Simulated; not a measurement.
# C3H3ClFGaO2: single points with varied inputs, part 2 of 2

Gaussian basis; the settings change from run to run.

## 7. revPBE/def2-TZVPP

This run has atoms shaken by 0.03 Å, finite nuclei, D3(BJ) with three-body dispersion.

File in.yaml:

```yaml
crystal:
  periodic: [false, false, false]
  atoms:
    - {symbol: F, position_ang: [-1.391388, -2.638392, -0.187882]}
    - {symbol: Ga, position_ang: [-0.779335, -1.200434, -1.051250]}
    - {symbol: Cl, position_ang: [-0.788791, -1.126130, -3.122997]}
    - {symbol: O, position_ang: [-1.435633, 0.337382, -0.168035]}
    - {symbol: C, position_ang: [-0.779706, 1.127014, 0.547232]}
    - {symbol: C, position_ang: [0.610404, 0.921813, 0.898967]}
    - {symbol: C, position_ang: [1.374700, -0.069514, 0.405543]}
    - {symbol: O, position_ang: [1.067038, -0.988811, -0.361501]}
    - {symbol: H, position_ang: [-1.310977, 2.001321, 0.965019]}
    - {symbol: H, position_ang: [1.047095, 1.726162, 1.533396]}
    - {symbol: H, position_ang: [2.437968, -0.107693, 0.729524]}
basis:
  gaussian: {orbitals: def2-TZVPP, nuclear_model: gaussian}
hamiltonian: {xc: {name: revPBE}, dispersion: d3bjatm}
```

The run is started by

```bash
$ dft run in.yaml --threads 2 --pin off --events-out ev --progress --plain --max-ram 32768MiB --backend cuda --devices 0, --max-vram 18GiB
```

The program printed:

```text
Functional definition: revPBE
  name "revPBE"
  cite "Zhang & Yang, Phys. Rev. Lett. 80, 890 (1998) doi:10.1103/PhysRevLett.80.890"
  cite "Perdew, Burke & Ernzerhof, Phys. Rev. Lett. 77, 3865 (1996) doi:10.1103/PhysRevLett.77.3865"
  parameter kappa = 1.245
  parameter beta = 0.06672455060314922
  exchange = pbe_x(kappa = kappa, mu = beta*pi^2/3)
  correlation = pbe_c(beta = beta)
1837 factors; their error is unknown
mean field evaluation 1: about -74856.3731 eV, gradient 9.0e1 eV
mean field evaluation 2: about -74814.0574 eV, gradient 1.8e2 eV
mean field evaluation 4: about -74869.2850 eV, gradient 2.0e1 eV
mean field evaluation 8: about -74870.1244 eV, gradient 3.5e-1 eV
mean field evaluation 16: about -74870.0786 eV, gradient 5.9e-3 eV
mean field -74870.07857832 eV, -2751.4246389913 hartree, gradient 3.2e-5 eV, S^2 0.000000; 0 other end points of the search recorded, 0 dependent functions left out
reference -74870.07863819 eV, -2751.4246411916 hartree; 47, 47 occupied and 271, 271 virtual orbitals, 1837 factors
Total energy: -74870.77078518 eV, -2751.4500771243 hartree
```

It took 11 s on 1 × H100 (card shared with other runs) with 2 threads of AMD EPYC 7R13, shared host; peak host memory 0.84 GiB.

## 8. wPBEh/def2-SVP

Set apart from the defaults: charge -1, multiplicity 2, atoms shaken by 0.15 Å, a grid of angular degree 11, relativity set to scalar, the search for lower states set to full.

File in.yaml:

```yaml
crystal:
  periodic: [false, false, false]
  atoms:
    - {symbol: F, position_ang: [-1.462589, -2.686321, -0.314823]}
    - {symbol: Ga, position_ang: [-0.788115, -1.103208, -1.494191]}
    - {symbol: Cl, position_ang: [-0.869506, -1.257950, -3.112537]}
    - {symbol: O, position_ang: [-1.254767, 0.409107, -0.083977]}
    - {symbol: C, position_ang: [-0.696510, 1.029110, 0.656879]}
    - {symbol: C, position_ang: [0.373016, 0.675831, 0.690991]}
    - {symbol: C, position_ang: [1.366081, 0.065516, 0.631614]}
    - {symbol: O, position_ang: [1.216662, -1.023479, -0.663253]}
    - {symbol: H, position_ang: [-1.432805, 2.039718, 1.209354]}
    - {symbol: H, position_ang: [1.353295, 1.706446, 1.366412]}
    - {symbol: H, position_ang: [2.356774, -0.323536, 0.447469]}
basis:
  gaussian: {orbitals: def2-SVP, final_grid: {core_spheres: 5, valence_spheres: 4, degree: 11}}
total_charge: -1
magnetization: {spin_polarized: true, initial_magnetization: 1}
hamiltonian: {xc: {name: wPBEh}, pseudopotentials: {relativity: scalar}}
scf: {lower_state_search: full}
```

The run is started by

```bash
$ dft run in.yaml --threads 2 --pin off --events-out ev --progress --plain --max-ram 32768MiB --backend cpu
```

The program printed, cut to the lines that bear on the results:

```text
Functional definition: wPBEh
  name "wPBEh"
  cite "Heyd, Scuseria & Ernzerhof, J. Chem. Phys. 118, 8207 (2003) doi:10.1063/1.1564060"
  cite "Krukau, Vydrov, Izmaylov & Scuseria, J. Chem. Phys. 125, 224106 (2006) doi:10.1063/1.2404663"
  cite "Heyd & Scuseria, J. Chem. Phys. 120, 7274 (2004) doi:10.1063/1.1668634"
  cite "Ernzerhof & Perdew, J. Chem. Phys. 109, 3313 (1998) doi:10.1063/1.476928"
  cite "Perdew, Burke & Ernzerhof, Phys. Rev. Lett. 77, 3865 (1996) doi:10.1103/PhysRevLett.77.3865"
  parent pbe
[...]
1450 factors; integrals over basis functions are off by at most 1.2e-3 eV
113 factors; integrals over basis functions are off by at most 2.6e-7 eV
[...]
mean field -75268.07365987 eV, -2766.0506884674 hartree, gradient 2.1e-5 eV, S^2 0.762978; 10 other end points of the search recorded, 0 dependent functions left out
reference -75268.07369511 eV, -2766.0506897627 hartree; 48, 47 occupied and 101, 102 virtual orbitals, 1450 factors
Total energy: -75268.07369511 eV, -2766.0506897627 hartree
Relativity: scalar
```

Run time: 31 s. Hardware: 2 threads of AMD EPYC 7R13, shared host; peak memory 0.95 GiB.

⟨S²⟩ 0.763.

## 9. rPW86-PBE/def2-mTZVP

Set apart from the defaults: relativity set to scalar.

File in.yaml:

```yaml
crystal:
  periodic: [false, false, false]
  atoms:
    - {symbol: F, position_ang: [-1.436948, -2.609735, -0.193978]}
    - {symbol: Ga, position_ang: [-0.742102, -1.230697, -1.009675]}
    - {symbol: Cl, position_ang: [-0.825829, -1.092643, -3.128696]}
    - {symbol: O, position_ang: [-1.443665, 0.334754, -0.185634]}
    - {symbol: C, position_ang: [-0.745012, 1.101508, 0.543269]}
    - {symbol: C, position_ang: [0.602394, 0.966055, 0.851318]}
    - {symbol: C, position_ang: [1.396145, -0.072490, 0.382180]}
    - {symbol: O, position_ang: [1.039508, -1.026797, -0.372451]}
    - {symbol: H, position_ang: [-1.285647, 1.955808, 0.962127]}
    - {symbol: H, position_ang: [1.057770, 1.708830, 1.490866]}
    - {symbol: H, position_ang: [2.448687, -0.091694, 0.681072]}
basis:
  gaussian: {orbitals: def2-mTZVP}
hamiltonian: {xc: {name: rPW86-PBE}, pseudopotentials: {relativity: scalar}}
```

Same command.

The program printed:

```text
Functional definition: rPW86-PBE
  name "rPW86-PBE"
  cite "Murray, Lee & Langreth, J. Chem. Theory Comput. 5, 2754 (2009) doi:10.1021/ct900365q"
  cite "Perdew, Burke & Ernzerhof, Phys. Rev. Lett. 77, 3865 (1996) doi:10.1103/PhysRevLett.77.3865"
  parent pbe
  exchange = rpw86_x
  correlation = pbe_c
1735 factors; their error is unknown
mean field evaluation 1: about -75365.2043 eV, gradient 9.6e1 eV
mean field evaluation 2: about -75322.0473 eV, gradient 1.9e2 eV
mean field evaluation 4: about -75380.0867 eV, gradient 1.3e1 eV
mean field evaluation 8: about -75380.3731 eV, gradient 1.6e-1 eV
mean field evaluation 16: about -75380.3179 eV, gradient 8.9e-4 eV
mean field -75380.31794610 eV, -2770.1755899044 hartree, gradient 5.6e-5 eV, S^2 0.000000; 0 other end points of the search recorded, 0 dependent functions left out
reference -75380.31807093 eV, -2770.1755944918 hartree; 47, 47 occupied and 144, 144 virtual orbitals, 1735 factors
Total energy: -75380.31807093 eV, -2770.1755944918 hartree
Relativity: scalar
```

It took 9 s on 2 threads of AMD EPYC 7R13, shared host.

## 10. B3LYP5/aug-cc-pVDZ

This run has finite nuclei, high accuracy, the search for lower states set to light.

Edit in.yaml of step 9 so:

```diff
@@ -15,3 +15,6 @@
 basis:
-  gaussian: {orbitals: def2-mTZVP}
-hamiltonian: {xc: {name: rPW86-PBE}, pseudopotentials: {relativity: scalar}}
+  gaussian: {orbitals: aug-cc-pVDZ, nuclear_model: gaussian}
+hamiltonian: {xc: {name: B3LYP5}}
+accuracy: high
+scf: {lower_state_search: light}
+output: {forces: true}
```

Same command.

The program printed, cut to the lines that bear on the results:

```text
Functional definition: B3LYP5
  name "B3LYP5"
  cite "Stephens, Devlin, Chabalowski & Frisch, J. Phys. Chem. 98, 11623 (1994) doi:10.1021/j100096a001"
  cite "Becke, Phys. Rev. A 38, 3098 (1988) doi:10.1103/PhysRevA.38.3098"
  cite "Lee, Yang & Parr, Phys. Rev. B 37, 785 (1988) doi:10.1103/PhysRevB.37.785"
  cite "Vosko, Wilk & Nusair, Can. J. Phys. 58, 1200 (1980) doi:10.1139/p80-159"
[...]
4504 factors; integrals over basis functions are off by at most 4.0e-9 eV
[...]
mean field -74867.54158576 eV, -2751.3314062344 hartree, gradient 3.7e-8 eV, S^2 0.000000; 0 other end points of the search recorded, 0 dependent functions left out
[...]
reference -74867.54164088 eV, -2751.3314082599 hartree; 47, 47 occupied and 181, 181 virtual orbitals, 4504 factors
Total energy: -74867.54164088 eV, -2751.3314082599 hartree
[...]
Atom 1 at    -0.742102    -1.230697    -1.009675 Å, force     0.024487     0.055663    -0.077242 eV/Å
Atom 2 at    -0.825829    -1.092643    -3.128696 Å, force    -0.030248     0.025417    -0.587446 eV/Å
Atom 3 at    -1.443665     0.334754    -0.185634 Å, force    -0.579042    -0.184209    -0.299982 eV/Å
Atom 4 at    -0.745012     1.101508     0.543269 Å, force     0.023307     0.438504     0.307689 eV/Å
Atom 5 at     0.602394     0.966055     0.851318 Å, force     0.097147     0.158568     0.139350 eV/Å
Atom 6 at     1.396145    -0.072490     0.382180 Å, force     0.391280     0.236460     0.279126 eV/Å
Atom 7 at     1.039508    -1.026797    -0.372451 Å, force     0.118561    -0.566376    -0.352094 eV/Å
Atom 8 at    -1.285647     1.955808     0.962127 Å, force    -0.111254     0.172537     0.083396 eV/Å
Atom 9 at     1.057770     1.708830     1.490866 Å, force     0.108989     0.177806     0.152599 eV/Å
Atom 10 at     2.448687    -0.091694     0.681072 Å, force     0.213509    -0.005569     0.059252 eV/Å
Dipole moment:     0.546578     0.909456     0.636607 e Å
```

It took 45 s on 2 threads of AMD EPYC 7R13, shared host; peak memory 2 GiB.

Largest force 0.678 eV/Å, dipole 5.94 D.

## 11. The runs in one table

```tsv
level	charge	multiplicity	geometry	functions	energy (eV)	time
PBE/6-31G*	0	1	relaxed	150	-74843.489	1.1 s
wB97X/cc-pVTZ-DK	0	1	relaxed	299	-75441.729	9.5 s
revPBE0/STO-3G	0	3	relaxed	60	-73980.382	8 s
LC-wPBE/aug-cc-pVTZ	0	1	relaxed	454	-74864.313	9 s
PBEsol/def2-TZVPP	0	1	relaxed	318	-74763.952	9 s
revPBE/def2-TZVPP	0	1	shaken	318	-74870.771	11 s
wPBEh/def2-SVP	-1	2	shaken	149	-75268.074	31 s
rPW86-PBE/def2-mTZVP	0	1	relaxed	191	-75380.318	9 s
B3LYP5/aug-cc-pVDZ	0	1	relaxed	228	-74867.542	45 s
```

## 12. Summary of results

What follows sums up all 2 parts.

```
                                         quantity                     value
                                             runs                         9
                                         quickest         PBE/6-31G*, 1.1 s
                                          slowest  B3LYP5/aug-cc-pVDZ, 45 s
spread of total energies, same state and geometry                  677.8 eV
                  dipole, same state and geometry            5.58 to 6.06 D
```

What this shows: B3LYP5/aug-cc-pVDZ took 39 times as long as PBE/6-31G*. The jobs differ in tasks and options as well as level. The totals spread over 678 eV; they can't be compared across methods or bases. Some of these runs are scalar-relativistic and others not, which shifts the totals of all-electron atoms past neon by eV; core potentials, where a basis has them, take the core out of the total altogether. At the PBE0-D4/def2-TZVP geometry and in the same state, runs without warnings or point charges leave forces up to 1.33 eV/Å (PBE/6-31G*). At that geometry and state the dipole changes by 9 % between the lowest and highest value.
